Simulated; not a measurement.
# GeH₂O (singlet): wB97M-V, B2PLYP, PBE-QIDH, RKS PBE0, RPA-PBE over a scan of the distance Ge1–O2, cc-pVTZ, part 2 of 3

Gaussian basis; cc-pVTZ, all electrons in the functionals, frozen cores in the correlation of double hybrids and RPA. Earlier steps stand in the parts before.

## (10) B2PLYP, 2.004 Å

Input file in.yaml:

```yaml
crystal:
  periodic: [false, false, false]
  atoms:
    - {symbol: Ge, position_ang: [0.000000, -0.049455, 0.375994]}
    - {symbol: O, position_ang: [0.000000, 0.170855, -1.615860]}
    - {symbol: H, position_ang: [0.000000, 1.531472, 0.616408]}
    - {symbol: H, position_ang: [0.000000, -0.679445, -2.064292]}
basis:
  gaussian: {orbitals: cc-pVTZ}
hamiltonian: {xc: {name: B2PLYP}}
correlation: {electrons: outside_noble_gas}
```

Command:

```bash
dft run in.yaml --threads 1 --pin off --events-out ev --progress --plain --max-ram 8192MiB --backend cpu
```

The program printed, cut to the lines that bear on the results:

```text
Functional definition: B2PLYP
  name "B2PLYP"
  cite "Grimme, J. Chem. Phys. 124, 034108 (2006) doi:10.1063/1.2148954"
  cite "Becke, Phys. Rev. A 38, 3098 (1988) doi:10.1103/PhysRevA.38.3098"
  cite "Lee, Yang & Parr, Phys. Rev. B 37, 785 (1988) doi:10.1103/PhysRevB.37.785"
[...]
622 factors; integrals over basis functions are off by at most 8.0e-4 eV
[...]
mean field -58583.48380042 eV, -2152.9033203537 hartree, gradient 3.3e-6 eV, S^2 0.000000; 0 other end points of the search recorded, 0 dependent functions left out
15 core orbitals not correlated: weight in the atoms' cores, before any rotation towards them, 0.998 or more for the frozen orbitals, at most 0.002 for the correlated occupied ones
reference -58583.48392241 eV, -2152.9033248368 hartree; 6, 6 occupied and 80, 80 virtual orbitals, 622 factors
second order -11.86759213 eV of doubles, -0.00000000 eV of singles
Total energy: -58586.68817228 eV, -2153.0210788479 hartree
```

Wall time 3.2 s (1 thread of AMD EPYC 7R13, shared host).

From 1.791 Å: +34.7 kJ/mol.

## (11) B2PLYP, 2.451 Å

Input file in.yaml:

```yaml
crystal:
  periodic: [false, false, false]
  atoms:
    - {symbol: Ge, position_ang: [0.000000, -0.058674, 0.459344]}
    - {symbol: O, position_ang: [0.000000, 0.210777, -1.976800]}
    - {symbol: H, position_ang: [0.000000, 1.522253, 0.699758]}
    - {symbol: H, position_ang: [0.000000, -0.639523, -2.425232]}
basis:
  gaussian: {orbitals: cc-pVTZ}
magnetization: {spin_polarized: true, initial_magnetization: 0}
hamiltonian: {xc: {name: B2PLYP}}
correlation: {electrons: outside_noble_gas}
```

The command is unchanged.

The program printed, cut to the lines that bear on the results:

```text
Functional definition: B2PLYP
  name "B2PLYP"
  cite "Grimme, J. Chem. Phys. 124, 034108 (2006) doi:10.1063/1.2148954"
  cite "Becke, Phys. Rev. A 38, 3098 (1988) doi:10.1103/PhysRevA.38.3098"
  cite "Lee, Yang & Parr, Phys. Rev. B 37, 785 (1988) doi:10.1103/PhysRevB.37.785"
[...]
623 factors; integrals over basis functions are off by at most 9.3e-4 eV
[...]
mean field -58581.76412703 eV, -2152.8401235223 hartree, gradient 1.5e-6 eV, S^2 0.000000; 6 other end points of the search recorded, 0 dependent functions left out
15 core orbitals not correlated: weight in the atoms' cores, before any rotation towards them, 1.000 or more for the frozen orbitals, at most 0.000 for the correlated occupied ones
reference -58581.76425240 eV, -2152.8401281295 hartree; 6, 6 occupied and 80, 80 virtual orbitals, 623 factors
second order -12.35551831 eV of doubles, -0.00000000 eV of singles
Total energy: -58585.10024234 eV, -2152.9627234988 hartree
```

It took 14 s on 1 thread of AMD EPYC 7R13, shared host; peak memory 0.29 GiB.

From the report: ⟨S²⟩ of the determinant 0.000 (pure singlet: 0.00).

From 1.791 Å: +187.9 kJ/mol.

## (12) B2PLYP, 3.260 Å

Input file in.yaml:

```yaml
crystal:
  periodic: [false, false, false]
  atoms:
    - {symbol: Ge, position_ang: [0.000000, -0.075359, 0.610197]}
    - {symbol: O, position_ang: [0.000000, 0.283030, -2.630044]}
    - {symbol: H, position_ang: [0.000000, 1.505568, 0.850611]}
    - {symbol: H, position_ang: [0.000000, -0.567270, -3.078476]}
basis:
  gaussian: {orbitals: cc-pVTZ}
magnetization: {spin_polarized: true, initial_magnetization: 0}
hamiltonian: {xc: {name: B2PLYP}}
correlation: {electrons: outside_noble_gas}
```

Same command.

The program printed, cut to the lines that bear on the results:

```text
Functional definition: B2PLYP
  name "B2PLYP"
  cite "Grimme, J. Chem. Phys. 124, 034108 (2006) doi:10.1063/1.2148954"
  cite "Becke, Phys. Rev. A 38, 3098 (1988) doi:10.1103/PhysRevA.38.3098"
  cite "Lee, Yang & Parr, Phys. Rev. B 37, 785 (1988) doi:10.1103/PhysRevB.37.785"
[...]
619 factors; integrals over basis functions are off by at most 1.1e-3 eV
[...]
mean field -58580.30808953 eV, -2152.7866151314 hartree, gradient 1.5e-6 eV, S^2 0.854797; 10 other end points of the search recorded, 0 dependent functions left out
15 core orbitals not correlated: weight in the atoms' cores, before any rotation towards them, 1.000 or more for the frozen orbitals, at most 0.000 for the correlated occupied ones
reference -58580.30821893 eV, -2152.7866198865 hartree; 6, 6 occupied and 80, 80 virtual orbitals, 619 factors
second order -9.56743688 eV of doubles, -0.00000000 eV of singles
Total energy: -58582.89142689 eV, -2152.8815510280 hartree
```

Run time: 27 s. Hardware: 1 thread of AMD EPYC 7R13, shared host; peak memory 0.26 GiB.

From the report: ⟨S²⟩ of the determinant 0.855 (pure singlet: 0.00). The determinant is far from a pure spin state, so its energy mixes those of several spin states (harmless only where they are near-degenerate, as at dissociation).

From 1.791 Å: +401.1 kJ/mol.

## (13) B2PLYP, 4.722 Å

Input file in.yaml:

```yaml
crystal:
  periodic: [false, false, false]
  atoms:
    - {symbol: Ge, position_ang: [0.000000, -0.105511, 0.882812]}
    - {symbol: O, position_ang: [0.000000, 0.413602, -3.810567]}
    - {symbol: H, position_ang: [0.000000, 1.475416, 1.123226]}
    - {symbol: H, position_ang: [0.000000, -0.436698, -4.258999]}
basis:
  gaussian: {orbitals: cc-pVTZ}
magnetization: {spin_polarized: true, initial_magnetization: 0}
hamiltonian: {xc: {name: B2PLYP}}
correlation: {electrons: outside_noble_gas}
```

Launched as before.

The program printed, cut to the lines that bear on the results:

```text
Functional definition: B2PLYP
  name "B2PLYP"
  cite "Grimme, J. Chem. Phys. 124, 034108 (2006) doi:10.1063/1.2148954"
  cite "Becke, Phys. Rev. A 38, 3098 (1988) doi:10.1103/PhysRevA.38.3098"
  cite "Lee, Yang & Parr, Phys. Rev. B 37, 785 (1988) doi:10.1103/PhysRevB.37.785"
[...]
619 factors; integrals over basis functions are off by at most 8.0e-4 eV
[...]
mean field -58580.11082914 eV, -2152.7793659458 hartree, gradient 3.7e-9 eV, S^2 1.008897; 9 other end points of the search recorded, 0 dependent functions left out
15 core orbitals not correlated: weight in the atoms' cores, before any rotation towards them, 1.000 or more for the frozen orbitals, at most 0.000 for the correlated occupied ones
reference -58580.11097365 eV, -2152.7793712562 hartree; 6, 6 occupied and 80, 80 virtual orbitals, 619 factors
second order -8.99686153 eV of doubles, -0.00000000 eV of singles
Total energy: -58582.54012626 eV, -2152.8686409682 hartree
```

Run time: 40 s. Hardware: 1 thread of AMD EPYC 7R13, shared host; peak memory 0.25 GiB.

From the report: ⟨S²⟩ of the determinant 1.009 (pure singlet: 0.00). The determinant is far from a pure spin state, so its energy mixes those of several spin states (harmless only where they are near-degenerate, as at dissociation).

From 1.791 Å: +435.0 kJ/mol.

## (14) PBE-QIDH, 1.587 Å

Input file in.yaml:

```yaml
crystal:
  periodic: [false, false, false]
  atoms:
    - {symbol: Ge, position_ang: [0.000000, -0.040854, 0.298237]}
    - {symbol: O, position_ang: [0.000000, 0.133613, -1.279144]}
    - {symbol: H, position_ang: [0.000000, 1.540073, 0.538651]}
    - {symbol: H, position_ang: [0.000000, -0.716687, -1.727576]}
basis:
  gaussian: {orbitals: cc-pVTZ}
hamiltonian: {xc: {name: PBE-QIDH}}
correlation: {electrons: outside_noble_gas}
```

The command is unchanged.

The program printed, cut to the lines that bear on the results:

```text
Functional definition: PBE-QIDH
  name "PBE-QIDH"
  cite "Brémond, Sancho-García, Pérez-Jiménez & Adamo, J. Chem. Phys. 141, 031101 (2014) doi:10.1063/1.4890314"
  cite "Perdew, Burke & Ernzerhof, Phys. Rev. Lett. 77, 3865 (1996) doi:10.1103/PhysRevLett.77.3865"
[...]
619 factors; integrals over basis functions are off by at most 1.2e-3 eV
[...]
mean field -58575.29159942 eV, -2152.6022625200 hartree, gradient 2.6e-6 eV, S^2 0.000000; 0 other end points of the search recorded, 0 dependent functions left out
15 core orbitals not correlated: weight in the atoms' cores, before any rotation towards them, 0.946 or more for the frozen orbitals, at most 0.054 for the correlated occupied ones
reference -58575.29160832 eV, -2152.6022628470 hartree; 6, 6 occupied and 80, 80 virtual orbitals, 619 factors
second order -10.45060245 eV of doubles, -0.00000000 eV of singles
Total energy: -58578.77514246 eV, -2152.7302803657 hartree
```

It took 3.2 s on 1 thread of AMD EPYC 7R13, shared host.

## (15) PBE-QIDH, 1.791 Å

Input file in.yaml:

```yaml
crystal:
  periodic: [false, false, false]
  atoms:
    - {symbol: Ge, position_ang: [0.000000, -0.045054, 0.336205]}
    - {symbol: O, position_ang: [0.000000, 0.151798, -1.443563]}
    - {symbol: H, position_ang: [0.000000, 1.535873, 0.576619]}
    - {symbol: H, position_ang: [0.000000, -0.698502, -1.891995]}
basis:
  gaussian: {orbitals: cc-pVTZ}
hamiltonian: {xc: {name: PBE-QIDH}}
correlation: {electrons: outside_noble_gas}
```

Same command.

The program printed, cut to the lines that bear on the results:

```text
Functional definition: PBE-QIDH
  name "PBE-QIDH"
  cite "Brémond, Sancho-García, Pérez-Jiménez & Adamo, J. Chem. Phys. 141, 031101 (2014) doi:10.1063/1.4890314"
  cite "Perdew, Burke & Ernzerhof, Phys. Rev. Lett. 77, 3865 (1996) doi:10.1103/PhysRevLett.77.3865"
[...]
621 factors; integrals over basis functions are off by at most 1.3e-3 eV
[...]
mean field -58575.89193163 eV, -2152.6243243217 hartree, gradient 6.3e-6 eV, S^2 0.000000; 0 other end points of the search recorded, 0 dependent functions left out
15 core orbitals not correlated: weight in the atoms' cores, before any rotation towards them, 0.993 or more for the frozen orbitals, at most 0.010 for the correlated occupied ones
reference -58575.89194057 eV, -2152.6243246505 hartree; 6, 6 occupied and 80, 80 virtual orbitals, 621 factors
second order -10.67802586 eV of doubles, -0.00000000 eV of singles
Total energy: -58579.45128253 eV, -2152.7551280547 hartree
```

Wall time 3 s (1 thread of AMD EPYC 7R13, shared host).

## (16) PBE-QIDH, 2.004 Å

Input file in.yaml:

```yaml
crystal:
  periodic: [false, false, false]
  atoms:
    - {symbol: Ge, position_ang: [0.000000, -0.049455, 0.375994]}
    - {symbol: O, position_ang: [0.000000, 0.170855, -1.615860]}
    - {symbol: H, position_ang: [0.000000, 1.531472, 0.616408]}
    - {symbol: H, position_ang: [0.000000, -0.679445, -2.064292]}
basis:
  gaussian: {orbitals: cc-pVTZ}
hamiltonian: {xc: {name: PBE-QIDH}}
correlation: {electrons: outside_noble_gas}
```

Launched as before.

The program printed, cut to the lines that bear on the results:

```text
Functional definition: PBE-QIDH
  name "PBE-QIDH"
  cite "Brémond, Sancho-García, Pérez-Jiménez & Adamo, J. Chem. Phys. 141, 031101 (2014) doi:10.1063/1.4890314"
  cite "Perdew, Burke & Ernzerhof, Phys. Rev. Lett. 77, 3865 (1996) doi:10.1103/PhysRevLett.77.3865"
[...]
622 factors; integrals over basis functions are off by at most 8.0e-4 eV
[...]
mean field -58575.36341128 eV, -2152.6049015573 hartree, gradient 3.5e-6 eV, S^2 0.000000; 0 other end points of the search recorded, 0 dependent functions left out
15 core orbitals not correlated: weight in the atoms' cores, before any rotation towards them, 0.999 or more for the frozen orbitals, at most 0.002 for the correlated occupied ones
reference -58575.36342042 eV, -2152.6049018933 hartree; 6, 6 occupied and 80, 80 virtual orbitals, 622 factors
second order -10.87860853 eV of doubles, -0.00000000 eV of singles
Total energy: -58578.98962327 eV, -2152.7381623898 hartree
```

It took 3.1 s on 1 thread of AMD EPYC 7R13, shared host.

From 1.791 Å: +44.5 kJ/mol.

## (17) PBE-QIDH, 2.451 Å

Input file in.yaml:

```yaml
crystal:
  periodic: [false, false, false]
  atoms:
    - {symbol: Ge, position_ang: [0.000000, -0.058674, 0.459344]}
    - {symbol: O, position_ang: [0.000000, 0.210777, -1.976800]}
    - {symbol: H, position_ang: [0.000000, 1.522253, 0.699758]}
    - {symbol: H, position_ang: [0.000000, -0.639523, -2.425232]}
basis:
  gaussian: {orbitals: cc-pVTZ}
magnetization: {spin_polarized: true, initial_magnetization: 0}
hamiltonian: {xc: {name: PBE-QIDH}}
correlation: {electrons: outside_noble_gas}
```

Same command.

The program printed, cut to the lines that bear on the results:

```text
Functional definition: PBE-QIDH
  name "PBE-QIDH"
  cite "Brémond, Sancho-García, Pérez-Jiménez & Adamo, J. Chem. Phys. 141, 031101 (2014) doi:10.1063/1.4890314"
  cite "Perdew, Burke & Ernzerhof, Phys. Rev. Lett. 77, 3865 (1996) doi:10.1103/PhysRevLett.77.3865"
[...]
623 factors; integrals over basis functions are off by at most 9.3e-4 eV
[...]
mean field -58573.50029846 eV, -2152.5364334239 hartree, gradient 3.8e-6 eV, S^2 0.000000; 6 other end points of the search recorded, 0 dependent functions left out
15 core orbitals not correlated: weight in the atoms' cores, before any rotation towards them, 1.000 or more for the frozen orbitals, at most 0.000 for the correlated occupied ones
reference -58573.50030800 eV, -2152.5364337744 hartree; 6, 6 occupied and 80, 80 virtual orbitals, 623 factors
second order -11.18425163 eV of doubles, -0.00000000 eV of singles
Total energy: -58577.22839187 eV, -2152.6734383298 hartree
```

It took 16 s on 1 thread of AMD EPYC 7R13, shared host; peak memory 0.29 GiB.

From the report: ⟨S²⟩ of the determinant 0.000 (pure singlet: 0.00).

From 1.791 Å: +214.5 kJ/mol.

## (18) PBE-QIDH, 3.260 Å

Input file in.yaml:

```yaml
crystal:
  periodic: [false, false, false]
  atoms:
    - {symbol: Ge, position_ang: [0.000000, -0.075359, 0.610197]}
    - {symbol: O, position_ang: [0.000000, 0.283030, -2.630044]}
    - {symbol: H, position_ang: [0.000000, 1.505568, 0.850611]}
    - {symbol: H, position_ang: [0.000000, -0.567270, -3.078476]}
basis:
  gaussian: {orbitals: cc-pVTZ}
magnetization: {spin_polarized: true, initial_magnetization: 0}
hamiltonian: {xc: {name: PBE-QIDH}}
correlation: {electrons: outside_noble_gas}
```

Same command.

The program printed, cut to the lines that bear on the results:

```text
Functional definition: PBE-QIDH
  name "PBE-QIDH"
  cite "Brémond, Sancho-García, Pérez-Jiménez & Adamo, J. Chem. Phys. 141, 031101 (2014) doi:10.1063/1.4890314"
  cite "Perdew, Burke & Ernzerhof, Phys. Rev. Lett. 77, 3865 (1996) doi:10.1103/PhysRevLett.77.3865"
[...]
619 factors; integrals over basis functions are off by at most 1.1e-3 eV
[...]
mean field -58572.30104893 eV, -2152.4923618164 hartree, gradient 2.6e-6 eV, S^2 0.928360; 9 other end points of the search recorded, 0 dependent functions left out
15 core orbitals not correlated: weight in the atoms' cores, before any rotation towards them, 1.000 or more for the frozen orbitals, at most 0.000 for the correlated occupied ones
reference -58572.30105918 eV, -2152.4923621934 hartree; 6, 6 occupied and 80, 80 virtual orbitals, 619 factors
second order -8.64462493 eV of doubles, -0.00000000 eV of singles
Total energy: -58575.18260083 eV, -2152.5982568956 hartree
```

Run time: 28 s. Hardware: 1 thread of AMD EPYC 7R13, shared host; peak memory 0.27 GiB.

From the report: ⟨S²⟩ of the determinant 0.928 (pure singlet: 0.00). The determinant is far from a pure spin state, so its energy mixes those of several spin states (harmless only where they are near-degenerate, as at dissociation).

From 1.791 Å: +411.9 kJ/mol.

(Continued in part 3 of 3.)
